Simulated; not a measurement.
# ZnCu2SnS4: Cu vacancy

A defect calculation: Cu vacancy in ZnCu2SnS4, supercell of 40 sites.

Program: an electronic-structure code. Level of theory: DFT PBE, scalar-relativistic, plane waves, PAW. These are calculated values, not measurements.

2 further runs of the same task are left out: 2 set aside as unsound or not needed.

### 1 The system as given

It takes space group I-4 (No. 82, tetragonal). Conventional cell: a = 5.471 Å, b = 5.471 Å, c = 10.924 Å, α = 90.00°, β = 90.00°, γ = 90.00°. Zn (site symmetry -4) is surrounded by 4 S at 2.37 Å. Cu (site symmetry -4) is surrounded by 4 S at 2.32 Å. Sn (site symmetry -4) has 4 S at 2.47 Å as nearest neighbours. Around S (site symmetry 1) lie 2 Cu at 2.32 Å and 1 Zn at 2.37 Å and 1 Sn at 2.47 Å.

Coordinates:

```cif
data_structure
_symmetry_space_group_name_H-M 'I-4'
_symmetry_Int_Tables_number 82
_cell_length_a 5.4712
_cell_length_b 5.4712
_cell_length_c 10.9244
_cell_angle_alpha 90.000
_cell_angle_beta 90.000
_cell_angle_gamma 90.000
_cell_volume 327.01
loop_
_atom_site_label
_atom_site_type_symbol
_atom_site_symmetry_multiplicity
_atom_site_Wyckoff_symbol
_atom_site_fract_x
_atom_site_fract_y
_atom_site_fract_z
_atom_site_occupancy
Zn1 Zn 2 d 0.50000 0.00000 0.25000 1
Cu1 Cu 2 a 0.00000 0.00000 0.00000 1
Cu2 Cu 2 c 0.00000 0.50000 0.25000 1
Sn1 Sn 2 b 0.50000 0.50000 0.00000 1
S1 S 8 g 0.76622 0.24172 0.12938 1
```


### 2 Host supercell without the defect

input.yaml

```yaml
crystal:
  lattice:
    - [-8.2067356113, -2.7355785371, 5.462211171]
    - [8.2067356113, 2.7355785371, 5.462211171]
    - [-2.7355785371, 8.2067356113, -5.462211171]
  atoms:
    - { symbol: Zn, position: [0.05, 0.35, 0.9] }
    - { symbol: Zn, position: [0.65, 0.55, 0.7] }
    - { symbol: Zn, position: [0.85, 0.95, 0.3] }
    - { symbol: Zn, position: [0.25, 0.75, 0.5] }
    - { symbol: Zn, position: [0.45, 0.15, 0.1] }
    - { symbol: Cu, position: [0.0, 0.0, 0.0] }
    - { symbol: Cu, position: [0.6, 0.2, 0.8] }
    - { symbol: Cu, position: [0.8, 0.6, 0.4] }
    - { symbol: Cu, position: [0.2, 0.4, 0.6] }
    - { symbol: Cu, position: [0.4, 0.8, 0.2] }
    - { symbol: Cu, position: [0.35, 0.45, 0.3] }
    - { symbol: Cu, position: [0.95, 0.65, 0.1] }
    - { symbol: Cu, position: [0.15, 0.05, 0.7] }
    - { symbol: Cu, position: [0.55, 0.85, 0.9] }
    - { symbol: Cu, position: [0.75, 0.25, 0.5] }
    - { symbol: Sn, position: [0.5, 0.5, 1.0] }
    - { symbol: Sn, position: [0.1, 0.7, 0.8] }
    - { symbol: Sn, position: [0.3, 0.1, 0.4] }
    - { symbol: Sn, position: [0.7, 0.9, 0.6] }
    - { symbol: Sn, position: [0.9, 0.3, 0.2] }
    - { symbol: S, position: [0.4712356, 0.5793123977, 0.7917878434] }
    - { symbol: S, position: [0.0712356, 0.7793123977, 0.5917878434] }
    - { symbol: S, position: [0.2712356, 0.1793123977, 0.1917878434] }
    - { symbol: S, position: [0.6712356, 0.9793123977, 0.3917878434] }
    - { symbol: S, position: [0.8712356, 0.3793123977, 0.9917878434] }
    - { symbol: S, position: [0.8206876023, 0.0124754456, 0.0919232022] }
    - { symbol: S, position: [0.4206876023, 0.2124754456, 0.8919232022] }
    - { symbol: S, position: [0.6206876023, 0.6124754456, 0.4919232022] }
    - { symbol: S, position: [0.0206876023, 0.4124754456, 0.6919232022] }
    - { symbol: S, position: [0.2206876023, 0.8124754456, 0.2919232022] }
    - { symbol: S, position: [0.1875245544, 0.4794477566, 0.4082121566] }
    - { symbol: S, position: [0.7875245544, 0.6794477566, 0.2082121566] }
    - { symbol: S, position: [0.9875245544, 0.0794477566, 0.8082121566] }
    - { symbol: S, position: [0.3875245544, 0.8794477566, 0.0082121566] }
    - { symbol: S, position: [0.5875245544, 0.2794477566, 0.6082121566] }
    - { symbol: S, position: [0.3205522434, 0.5287644, 0.1080767978] }
    - { symbol: S, position: [0.9205522434, 0.7287644, 0.9080767978] }
    - { symbol: S, position: [0.1205522434, 0.1287644, 0.5080767978] }
    - { symbol: S, position: [0.5205522434, 0.9287644, 0.7080767978] }
    - { symbol: S, position: [0.7205522434, 0.3287644, 0.3080767978] }
basis:
  ecutwfc: 420
  xc_grid: 2
kpoints:
  mp_grid: { grid: [3, 3, 3], shift: [0.0, 0.0, 0.0] }
hamiltonian:
  xc: pbe
scf:
  occupations: { method: gaussian, width: 0.1 }
output:
  forces: true
  stress: true
  eigenvalues: true
```

Started as:

```bash
dft run input.yaml --threads 8 --pin off --max-ram 22528MiB --backend cpu --events-out ev --progress --plain --runs-dir out
```

Output, cut to the lines that bear on the results:

```text
Warning: RAYON_NUM_THREADS=8 ignored (pool sized by the plan → 8); use --threads N
[...]
Pseudopotentials: kind: paw
Pseudopotential: Zn, paw, valence charge 12, recommended cutoff 420 eV (normal), Zn.paw
Pseudopotential: Cu, paw, valence charge 19, recommended cutoff 420 eV (normal), Cu.paw
Pseudopotential: Sn, paw, valence charge 14, recommended cutoff 420 eV (normal), Sn.paw
Pseudopotential: S, paw, valence charge 6, recommended cutoff 420 eV (normal), S.paw
Functional definition: PBE
[...]
Crystal: 40 atoms, lattice volume = 817.517 Å³
Basis set: ecut = 420 eV, 15995 PW (Γ), exchange–correlation on 144×144×144 points (8 copies of the dense FFT grid, shifted against one another)
Bands: 264, of which v1, the nominal top of the filled ones, is band 220 counted from 1 (219 counted from 0)
Symmetry: 20 space group operations
Space group: I-4 (ITA 82), of the structure as read, at distance tolerance 9.4e-5 Å
k-points: 6 of 27 (time reversal used)
[...]
SCF iter   1: F=—  HF=-131027.745954 eV  |F-HF|=—  |Δ(HF+E_count)|=         —  Δρ=1.18e-3  dr2=8.99e-3  ethr=1.77e-3  ⟨swp⟩=6.8  Hψ=6561  notcnv=0  defer=44
[...]
SCF iter  10: F=-131027.749221 eV  HF=-131027.749221 eV  |F-HF|=9.78e-9  |Δ(HF+E_count)|=   1.64e-7  Δρ=1.48e-6  dr2=1.22e-8  ethr=2.27e-11  ⟨swp⟩=11.0  Hψ=8333  notcnv=0
[...]
SCF converged after 10 iterations
Free energy (F): -131027.749221 eV
[...]
E sigma→0 (E₀):  -131027.746116 eV
Entropy (-TS):   -0.006210 eV (-0.155 meV/atom)
Fermi energy:    7.866265 eV
[...]
--- Forces (eV/Å), atoms counted from 1 ---
  atom   1  Zn    -0.00000000    -0.00000000    -0.00000000
  atom   2  Zn    -0.00000000    -0.00000000    -0.00000000
  atom   3  Zn    -0.00000000    -0.00000000    -0.00000000
  atom   4  Zn    -0.00000000    -0.00000000    -0.00000000
  atom   5  Zn    -0.00000000    -0.00000000    -0.00000000
  atom   6  Cu    -0.00000000    -0.00000000    -0.00000000
  atom   7  Cu    -0.00000000    -0.00000000    -0.00000000
  atom   8  Cu    -0.00000000    -0.00000000    -0.00000000
[...]
--- Stress (GPa, compression-positive) ---
       -0.020298       0.000000       0.000000
       -0.000000      -0.020298       0.000000
        0.000000       0.000000       0.034662
  P = ⅓ Tr σ = -0.0020 GPa (-0.020 kbar)
--- Band table (eV; the first three rows and the last of 6) ---
[...]
```

Wall time 10 s (8 threads of AMD EPYC 9R45 (Zen 5), shared host); peak memory 5.5 GiB.

The supercell's rows, in vectors of the relaxed cell: 0 -1 -2; 1 2 2; 1 -1 1.

### 3 Making the defect

The atom at (0.000, 0.000, 0.000) of the supercell is taken out. The other atoms start on their ideal sites. Its neighbours are 4 S at 2.32 Å.

### 4 Relaxing the defect

input.yaml, as its differences from that of step 2:

```diff
@@ -11,3 +11,2 @@
     - { symbol: Zn, position: [0.45, 0.15, 0.1] }
-    - { symbol: Cu, position: [0.0, 0.0, 0.0] }
     - { symbol: Cu, position: [0.6, 0.2, 0.8] }
@@ -57,3 +56,11 @@
   forces: true
-  stress: true
+  stress: false
   eigenvalues: true
+  write_density: true
+  write_potential: true
+  elf: true
+  volumetric_format: npy
+relax:
+  adjacent_minimum: "off"
+  f_tol: 0.025
+  max_steps: 60
```

Started as:

```bash
dft run input.yaml --threads 8 --pin off --max-ram 22528MiB --backend cpu --events-out ev --progress --plain --runs-dir out
```

Output, cut to the lines that bear on the results:

```text
Warning: RAYON_NUM_THREADS=8 ignored (pool sized by the plan → 8); use --threads N
[...]
Pseudopotentials: kind: paw
Pseudopotential: Zn, paw, valence charge 12, recommended cutoff 420 eV (normal), Zn.paw
Pseudopotential: Cu, paw, valence charge 19, recommended cutoff 420 eV (normal), Cu.paw
Pseudopotential: Sn, paw, valence charge 14, recommended cutoff 420 eV (normal), Sn.paw
Pseudopotential: S, paw, valence charge 6, recommended cutoff 420 eV (normal), S.paw
Functional definition: PBE
[...]
Crystal: 39 atoms, lattice volume = 817.517 Å³
Basis set: ecut = 420 eV, 15995 PW (Γ), exchange–correlation on 144×144×144 points (8 copies of the dense FFT grid, shifted against one another)
Bands: 253, of which v1, the nominal top of the filled ones, is band 211 counted from 1 (210 counted from 0)
Symmetry: 4 space group operations
[...]
relax step   4: F+E_penalty+E_count = -124401.87246935 eV  Δ(F+E_penalty+E_count) = -3.800e-3 eV  max|allowed force component| = 1.912e-2 eV/Å  Δτ_max = 0.0150 Å  (8 SCF iters, accepted)
SCF converged after 8 iterations
Free energy (F): -124401.872469 eV
[...]
E sigma→0 (E₀):  -124401.847694 eV
Entropy (-TS):   -0.049550 eV (-1.271 meV/atom)
Fermi energy:    7.193346 eV
[...]
--- Forces (eV/Å), atoms counted from 1 ---
  atom   1  Zn     0.00200210     0.00016484     0.00359375
  atom   2  Zn     0.00016484    -0.00200210    -0.00359375
  atom   3  Zn    -0.00016484     0.00200210    -0.00359375
  atom   4  Zn    -0.00000000    -0.00000000    -0.00000000
  atom   5  Zn    -0.00200210    -0.00016484     0.00359375
  atom   6  Cu     0.00009644     0.00316992    -0.00299974
  atom   7  Cu     0.00316992    -0.00009644     0.00299974
  atom   8  Cu    -0.00316992     0.00009644     0.00299974
[...]
--- Band table (eV; the first three rows and the last of 6) ---
```

### 5 The output, continued: Cu vacancy (site a), charge +0, atoms relaxed at the host's cell

Output, continued, cut to the lines that bear on the results:

```text
[...]
--- Relaxed structure (4 steps of the walk, 4 accepted, 0 SCFs on fresh bases) ---
  F+E_penalty+E_count = -124401.87246935 eV   max|allowed force component| = 1.912e-2 eV/Å
  atoms:
    - { symbol: Zn, position: [0.04720528665620438, 0.34471344937928194, 0.8962715336725664] }
    - { symbol: Zn, position: [0.655286550620718, 0.5515580842932846, 0.7024918372769222] }
    - { symbol: Zn, position: [0.8490662470163622, 0.9527947133437955, 0.2975081627230776] }
    - { symbol: Zn, position: [0.24999999999999997, 0.75, 0.4999999999999999] }
    - { symbol: Zn, position: [0.44844191570671554, 0.15093375298363787, 0.10372846632743346] }
    - { symbol: Cu, position: [0.6004823062085075, 0.1994742911089714, 0.8009003179654022] }
    - { symbol: Cu, position: [0.8005257088910286, 0.6014260268564307, 0.40100801509953615] }
[...]
    - { symbol: S, position: [0.8717465464192232, 0.3788125322432284, 0.9934145902053175] }
    - { symbol: S, position: [0.8208596801845103, 0.011786842473090031, 0.09154437969695295] }
    - { symbol: S, position: [0.4207610589341158, 0.21210330776040232, 0.8923852253235613] }
    - { symbol: S, position: [0.6211874677567717, 0.6146020579620892, 0.4929340141759949] }
    - { symbol: S, position: [0.021743777980423123, 0.4134992567126585, 0.691270348215239] }
    - { symbol: S, position: [0.2197826353623943, 0.8128701508642202, 0.29178391625094763] }
    - { symbol: S, position: [0.1871298491357799, 0.4789137653867275, 0.4069124844981741] }
    - { symbol: S, position: [0.7878966922395978, 0.6802819175631591, 0.2086577511737135] }
    - { symbol: S, position: [0.98821315752691, 0.07975753722386295, 0.8090728377114202] }
    - { symbol: S, position: [0.3853979420379108, 0.8783319562139057, 0.006585409794682362] }
    - { symbol: S, position: [0.5865007432873415, 0.2777710915025804, 0.6082445212677645] }
```

### 6 More of the same log: Cu vacancy (site a), charge +0, atoms relaxed at the host's cell

The log, continued:

```text
    - { symbol: S, position: [0.31971808243684086, 0.5283758336105544, 0.1076147746764386] }
    - { symbol: S, position: [0.920242462776137, 0.7293153004875574, 0.9084556203030469] }
    - { symbol: S, position: [0.12166804378609433, 0.1282534535807767, 0.507065985824005] }
    - { symbol: S, position: [0.5210862346132726, 0.9279987191114467, 0.7082160837490523] }
    - { symbol: S, position: [0.7222289084974194, 0.3304734297651841, 0.308729651784761] }
```

Run time: 42 s. Hardware: 8 threads of AMD EPYC 9R45 (Zen 5), shared host; peak memory 5.4 GiB.

Relaxation path:

| step | energy from step 1 (eV/cell) | largest force component (eV/Å) |
| --- | --- | --- |
| 1 | 0.0000 | 0.3994 |
| 2 | -0.0968 | 0.1199 |
| 3 | -0.1053 | 0.0590 |
| 4 | -0.1091 | 0.0191 |

Step 1 is the start.

The largest move, 0.06 Å, is shared by several atoms, Sn17 among them.

The maps below use the cell's axes, with the origin moved to put the defect at the centre.

Density in a lattice plane of the grid's cell (edges 10.23 and 10.23 Å, at 0.493 of the third edge), which holds Sn and S.

Values in e/Å³, 12 rows by 12 columns:
```
 1.13  0.15  0.03  0.12  1.02  1.04  0.37  0.46  0.42  0.39  0.21  0.87
 0.45  0.15  0.05  0.34  1.02  0.87  0.21  0.29  0.13  0.06  0.06  0.25
 0.62  0.11  0.06  0.18  0.28  0.10  0.05  0.06  0.03  0.02  0.07  0.52
 0.20  0.03  0.03  0.05  0.05  0.03  0.04  0.06  0.04  0.03  0.13  0.44
 0.07  0.02  0.04  0.09  0.13  0.05  0.03  0.04  0.04  0.05  0.19  0.30
 0.16  0.10  0.20  0.54  0.45  0.06  0.02  0.03  0.03  0.04  0.17  0.34
 0.43  0.86  0.50  0.59  0.19  0.04  0.08  0.06  0.03  0.10  0.84  1.05
 0.25  0.40  0.15  0.08  0.04  0.25  0.59  0.16  0.06  0.30  1.04  1.03
 0.06  0.07  0.04  0.02  0.10  0.76  0.69  0.11  0.06  0.18  0.32  0.11
 0.07  0.11  0.05  0.03  0.16  0.50  0.21  0.04  0.03  0.05  0.05  0.03
 0.92  0.62  0.09  0.05  0.24  0.44  0.09  0.02  0.03  0.09  0.12  0.14
15.69  0.91  0.06  0.05  0.21  0.41  0.16  0.08  0.19  0.46  0.35  1.12
```
Columns run along the first of these edges and rows up along the second, over one cell in 12 and 12 even steps from the bottom left corner. Atoms in the plane (fractional): Sn at (0.00, 0.00), S at (0.37, 0.88), S at (0.89, 0.38).

ELF in the same plane.

Ten even steps from ' ' (0.00) to '@' (0.89):
```
  ::::..    ..++@@@@@@@@##::....--%%@@%%**--::  
------..    ++@@##..++@@**......--####++--::----
##**==..  ::##@@==::%%%%--......::----....::==**
%%##++..  --##@@%%%%%%==........          --##%%
@@##==..  ::++####++--..  ....          ::**%%@@
##==..    ..::::....      ::::..        --**%%%%
::..                    ..::::          ::------
..          ..::--::..  ....      ..  ..........
..      ..--++####**::          ....  ........::
++::....::**%%@@@@%%--                ..::++####
##::....::##@@@@@@**..              ..==%%@@@@@@
**..::..::##%%%%++..  ==##**--..    ==%%%%--++@@
--..::..::====::  ..##@@@@@@**..  ::**%%++..%%@@
..........      ..**@@@@@@%%++....--##@@%%@@@@++
......          --##@@@@@@##--....::++######--..
  ......        --##%%##**--..    ..::::::..    
::::::..      ..::::::::::..                    
------::..    ............          ..::--::..::
....--::..............::..      ..--******==--::
    --::..    ..::++####++::....--##%%%%##==::  
```
Columns run along the first of these edges and rows up along the second, over one cell in 24 and 20 even steps from the bottom left corner. Atoms in the plane (fractional): Sn at (0.00, 0.00), S at (0.37, 0.88), S at (0.89, 0.38).

Both are smooth fields of the valence electrons: close to the nuclei they are not physical.

The highest ELF values outside the cores: 0.94 beside S, off the lines to its neighbours, 0.9 Å from S; 0.90 on the S–Zn line, 0.8 Å from S; 0.90 on the S–Cu line, 0.7 Å from S.

### 7 Putting the energies together

| charge | E(defect cell) - E(host) (eV) | formation energy (eV) | moment over the host's (μB) | largest move (Å) | neighbours |
| --- | --- | --- | --- | --- | --- |
| 0 | 6625.898 | 0.72 | 0.00 | 0.06 | 4 S at 2.31 Å |

Atoms are taken from and returned to the elements' standard states: Cu -6625.175 eV an atom at this level.

### 8 What came out

| quantity | value |
| --- | --- |
| formation energy, neutral | 0.72 eV |
| nearest atoms after relaxation, one image of each, neutral | 4 S at 2.31 Å |

The neutral defect costs 0.72 eV against the elements. With elemental Cu as the reservoir this is the highest cost; Cu-poor conditions lower it. Spin polarisation was off in the neutral run, so a moment could not show there. A cell of 40 sites leaves finite-size errors of tenths of an eV, or more where the defect fills or empties host bands. A distortion of lower symmetry was not tried. The final runs have no spin polarisation, so no magnetic state was tried and one may lie lower.
